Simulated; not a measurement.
# CH₆ClOSbSi: one molecule under many settings, part 2 of 2

Gaussian basis; the settings change from run to run. The steps go on from the part before.

## (6) RPBE/def2-mTZVP

Set apart from the defaults: charge +1, multiplicity 2, atoms shaken by 0.08 Å, relativity set to none.

File in.yaml:

```yaml
crystal:
  periodic: [false, false, false]
  atoms:
    - {symbol: C, position_ang: [-1.735241, 0.718442, 1.219027]}
    - {symbol: O, position_ang: [-0.531755, 0.120433, 0.890750]}
    - {symbol: Sb, position_ang: [-0.415618, -0.918050, -0.755153]}
    - {symbol: Si, position_ang: [2.028658, -0.844663, -0.861955]}
    - {symbol: Cl, position_ang: [-0.475809, 0.635060, -2.459374]}
    - {symbol: H, position_ang: [-1.768588, 1.088724, 2.094187]}
    - {symbol: H, position_ang: [-2.518274, 0.034840, 1.063613]}
    - {symbol: H, position_ang: [-2.111036, 1.587209, 0.531371]}
    - {symbol: H, position_ang: [2.550058, -1.520620, -1.844399]}
    - {symbol: H, position_ang: [2.426380, 0.422923, -0.410094]}
    - {symbol: H, position_ang: [2.588986, -1.659416, 0.557418]}
basis:
  gaussian: {orbitals: def2-mTZVP}
total_charge: 1
magnetization: {spin_polarized: true, initial_magnetization: 1}
hamiltonian: {xc: {name: RPBE}, pseudopotentials: {relativity: none}}
```

Command:

```sh
$ dft run in.yaml --threads 4 --pin off --events-out ev --progress --plain --max-ram 11315MiB
```

Log:

```text
Functional definition: RPBE
  name "RPBE"
  cite "Hammer, Hansen & Nørskov, Phys. Rev. B 59, 7413 (1999) doi:10.1103/PhysRevB.59.7413"
  cite "Perdew, Burke & Ernzerhof, Phys. Rev. Lett. 77, 3865 (1996) doi:10.1103/PhysRevLett.77.3865"
  parameter kappa = 0.804
  parameter beta = 0.06672455060314922
  exchange = rpbe_x(kappa = kappa, mu = beta*pi^2/3)
  correlation = pbe_c(beta = beta)
1415 factors; their error is unknown
mean field evaluation 1: about -30092.4484 eV, gradient 6.6e1 eV
mean field evaluation 2: about -29862.2359 eV, gradient 1.7e2 eV
mean field evaluation 4: about -30107.1900 eV, gradient 2.6e1 eV
mean field evaluation 8: about -30111.2982 eV, gradient 5.4e-1 eV
mean field evaluation 16: about -30111.2545 eV, gradient 5.0e-3 eV
mean field evaluation 32: about -30110.4702 eV, gradient 4.3e0 eV
mean field -30111.25448806 eV, -1106.5681922948 hartree, gradient 2.6e-5 eV, S^2 0.752105; 3 other end points of the search recorded, 0 dependent functions left out
reference -30111.25454005 eV, -1106.5681942056 hartree; 37, 36 occupied and 104, 105 virtual orbitals, 1415 factors
Total energy: -30111.25454005 eV, -1106.5681942056 hartree
```

Wall time 2.6 s (4 threads of Intel Xeon Platinum 8488C, shared host).

⟨S²⟩ 0.752.

## (7) SVWN5/def2-TZVPD

File in.yaml:

```yaml
crystal:
  periodic: [false, false, false]
  atoms:
    - {symbol: C, position_ang: [-1.809260, 0.749820, 1.158823]}
    - {symbol: O, position_ang: [-0.566045, 0.180775, 0.810013]}
    - {symbol: Sb, position_ang: [-0.472936, -0.984701, -0.761988]}
    - {symbol: Si, position_ang: [2.114845, -0.870568, -0.649180]}
    - {symbol: Cl, position_ang: [-0.557087, 0.694133, -2.438464]}
    - {symbol: H, position_ang: [-1.713830, 1.168745, 2.163340]}
    - {symbol: H, position_ang: [-2.621386, 0.010689, 1.171629]}
    - {symbol: H, position_ang: [-2.085185, 1.556849, 0.471009]}
    - {symbol: H, position_ang: [2.665043, -1.424967, -1.914090]}
    - {symbol: H, position_ang: [2.507214, 0.549457, -0.484368]}
    - {symbol: H, position_ang: [2.603926, -1.687032, 0.493873]}
basis:
  gaussian: {orbitals: def2-TZVPD}
hamiltonian: {xc: {name: SVWN5}}
output: {forces: true}
```

Same command.

Log, cut to the lines that bear on the results:

```text
Functional definition: SVWN5
  name "SVWN5"
  cite "Dirac, Proc. Camb. Phil. Soc. 26, 376 (1930) doi:10.1017/S0305004100016108"
  cite "Slater, Phys. Rev. 81, 385 (1951) doi:10.1103/PhysRev.81.385"
  cite "Vosko, Wilk & Nusair, Can. J. Phys. 58, 1200 (1980) doi:10.1139/p80-159"
[...]
1632 factors; their error is unknown
[...]
mean field -30016.16682795 eV, -1103.0737852385 hartree, gradient 1.8e-5 eV, S^2 0.000000; 0 other end points of the search recorded, 0 dependent functions left out
[...]
reference -30016.16689121 eV, -1103.0737875635 hartree; 37, 37 occupied and 239, 239 virtual orbitals, 1632 factors
Total energy: -30016.16689121 eV, -1103.0737875635 hartree
Atom 0 at    -1.809260     0.749820     1.158823 Å, force     0.362233    -0.245121    -0.169846 eV/Å
Atom 1 at    -0.566045     0.180775     0.810013 Å, force    -0.012753     0.101420     0.104387 eV/Å
Atom 2 at    -0.472936    -0.984701    -0.761988 Å, force     0.068313     0.005913    -0.055455 eV/Å
Atom 3 at     2.114845    -0.870568    -0.649180 Å, force    -0.282700    -0.012505     0.007363 eV/Å
Atom 4 at    -0.557087     0.694133    -2.438464 Å, force     0.017174    -0.024480     0.037171 eV/Å
Atom 5 at    -1.713830     1.168745     2.163340 Å, force     0.039849     0.121456     0.293560 eV/Å
Atom 6 at    -2.621386     0.010689     1.171629 Å, force    -0.234515    -0.217046     0.000449 eV/Å
Atom 7 at    -2.085185     1.556849     0.471009 Å, force    -0.074411     0.245985    -0.217659 eV/Å
Atom 8 at     2.665043    -1.424967    -1.914090 Å, force     0.040748    -0.059409    -0.137066 eV/Å
Atom 9 at     2.507214     0.549457    -0.484368 Å, force     0.026573     0.174448     0.016265 eV/Å
Atom 10 at     2.603926    -1.687032     0.493873 Å, force     0.049489    -0.090661     0.120831 eV/Å
Dipole moment:    -0.091753    -0.336324     0.255747 e Å
```

It took 1.9 s on 4 threads of Intel Xeon Platinum 8488C, shared host.

Largest force 0.469 eV/Å, dipole 2.08 D.

## (8) B2GP-PLYP/def2-mTZVPP

Options: unrestricted orbitals, atoms shaken by 0.03 Å, density fitting with def2-universal-jkfit, a point charge of 2.00 e beside it, high accuracy.

File in.yaml:

```yaml
crystal:
  periodic: [false, false, false]
  atoms:
    - {symbol: C, position_ang: [-1.801943, 0.768133, 1.146477]}
    - {symbol: O, position_ang: [-0.540215, 0.170095, 0.841366]}
    - {symbol: Sb, position_ang: [-0.477870, -0.959973, -0.778184]}
    - {symbol: Si, position_ang: [2.103983, -0.842813, -0.627908]}
    - {symbol: Cl, position_ang: [-0.561996, 0.669317, -2.440948]}
    - {symbol: H, position_ang: [-1.721962, 1.160608, 2.168868]}
    - {symbol: H, position_ang: [-2.639621, 0.068943, 1.150156]}
    - {symbol: H, position_ang: [-2.064119, 1.524279, 0.481776]}
    - {symbol: H, position_ang: [2.631264, -1.418104, -1.937290]}
    - {symbol: H, position_ang: [2.489191, 0.520771, -0.447890]}
    - {symbol: H, position_ang: [2.576427, -1.671238, 0.499716]}
basis:
  gaussian: {orbitals: def2-mTZVPP, fitting: {mean_field: def2-universal-jkfit}, point_charges: [{charge: 2.00, position_ang: [7.128, -0.641, 0.952]}]}
magnetization: {spin_polarized: true, initial_magnetization: 0}
hamiltonian: {xc: {name: B2GP-PLYP}}
accuracy: high
```

Same command.

Log, cut to the lines that bear on the results:

```text
Functional definition: B2GP-PLYP
  name "B2GP-PLYP"
  cite "Karton, Tarnopolsky, Lamère, Schatz & Martin, J. Phys. Chem. A 112, 12868 (2008) doi:10.1021/jp801805p"
  cite "Becke, Phys. Rev. A 38, 3098 (1988) doi:10.1103/PhysRevA.38.3098"
  cite "Lee, Yang & Parr, Phys. Rev. B 37, 785 (1988) doi:10.1103/PhysRevB.37.785"
[...]
734 factors; integrals over basis functions are off by at most 8.8e-1 eV
[...]
mean field -30090.89251089 eV, -1105.8199034358 hartree, gradient 3.6e-8 eV, S^2 0.000000; 0 other end points of the search recorded, 0 dependent functions left out
16 core orbitals not correlated: weight in the atoms' cores, before any rotation towards them, 1.000 or more for the frozen orbitals, at most 0.000 for the correlated occupied ones
reference -30090.89253400 eV, -1105.8199042851 hartree; 21, 21 occupied and 126, 126 virtual orbitals, 734 factors
second order -24.94565801 eV of doubles, -0.00000000 eV of singles
Total energy: -30099.87297089 eV, -1106.1499292534 hartree
```

Wall time 5.5 s (4 threads of Intel Xeon Platinum 8488C, shared host).

⟨S²⟩ 0.000.

## (9) wPBEh/def2-SVP

Options: density fitting with def2-universal-jkfit.

File in.yaml:

```yaml
crystal:
  periodic: [false, false, false]
  atoms:
    - {symbol: C, position_ang: [-1.809260, 0.749820, 1.158823]}
    - {symbol: O, position_ang: [-0.566045, 0.180775, 0.810013]}
    - {symbol: Sb, position_ang: [-0.472936, -0.984701, -0.761988]}
    - {symbol: Si, position_ang: [2.114845, -0.870568, -0.649180]}
    - {symbol: Cl, position_ang: [-0.557087, 0.694133, -2.438464]}
    - {symbol: H, position_ang: [-1.713830, 1.168745, 2.163340]}
    - {symbol: H, position_ang: [-2.621386, 0.010689, 1.171629]}
    - {symbol: H, position_ang: [-2.085185, 1.556849, 0.471009]}
    - {symbol: H, position_ang: [2.665043, -1.424967, -1.914090]}
    - {symbol: H, position_ang: [2.507214, 0.549457, -0.484368]}
    - {symbol: H, position_ang: [2.603926, -1.687032, 0.493873]}
basis:
  gaussian: {orbitals: def2-SVP, fitting: {mean_field: def2-universal-jkfit}}
hamiltonian: {xc: {name: wPBEh}}
```

Launched as before.

Log, cut to the lines that bear on the results:

```text
Functional definition: wPBEh
  name "wPBEh"
  cite "Heyd, Scuseria & Ernzerhof, J. Chem. Phys. 118, 8207 (2003) doi:10.1063/1.1564060"
  cite "Krukau, Vydrov, Izmaylov & Scuseria, J. Chem. Phys. 125, 224106 (2006) doi:10.1063/1.2404663"
  cite "Heyd & Scuseria, J. Chem. Phys. 120, 7274 (2004) doi:10.1063/1.1668634"
  cite "Ernzerhof & Perdew, J. Chem. Phys. 109, 3313 (1998) doi:10.1063/1.476928"
  cite "Perdew, Burke & Ernzerhof, Phys. Rev. Lett. 77, 3865 (1996) doi:10.1103/PhysRevLett.77.3865"
  parent pbe
[...]
734 factors; integrals over basis functions are off by at most 3.5e-1 eV
734 factors; integrals over basis functions are off by at most 1.8e-7 eV
[...]
mean field -30102.04713551 eV, -1106.2298283294 hartree, gradient 6.0e-5 eV, S^2 0.000000; 0 other end points of the search recorded, 0 dependent functions left out
reference -30102.04717474 eV, -1106.2298297712 hartree; 37, 37 occupied and 83, 83 virtual orbitals, 734 factors
Total energy: -30102.04717474 eV, -1106.2298297712 hartree
```

It took 1.1 s on 4 threads of Intel Xeon Platinum 8488C, shared host.

## (10) The runs in one table

```csv
level,charge,multiplicity,geometry,functions,energy (eV),time
revPBE/def2-mTZVP,0,1,"shaken, point charge",141,-30169.610,5.5 s
r2SCANh/def2-TZVPD,-1,2,relaxed,276,-30121.775,50 s
PBEsol/STO-3G,0,3,shaken,61,-193318.097,1.7 s
CCSD/def2-mTZVP,0,1,relaxed,141,-30061.780,6.5 s
RPBE/def2-mTZVP,1,2,shaken,141,-30111.255,2.6 s
SVWN5/def2-TZVPD,0,1,relaxed,276,-30016.167,1.9 s
B2GP-PLYP/def2-mTZVPP,0,1,"shaken, point charge",163,-30099.873,5.5 s
wPBEh/def2-SVP,0,1,relaxed,120,-30102.047,1.1 s
```

## (11) What came out

This closing draws on all 2 parts.

```
                                         quantity                     value
                                             runs                         8
                                         quickest     wPBEh/def2-SVP, 1.1 s
                                          slowest  r2SCANh/def2-TZVPD, 50 s
spread of total energies, same state and geometry                   85.9 eV
```

**Reading.** r2SCANh/def2-TZVPD took 43 times as long as wPBEh/def2-SVP. The jobs differ in tasks and options as well as level. The totals spread over 86 eV; they can't be compared across methods or bases. At the PBE0-D4/def2-TZVP geometry and in the same state, the sound runs without point charges leave forces up to 0.47 eV/Å (SVWN5/def2-TZVPD).
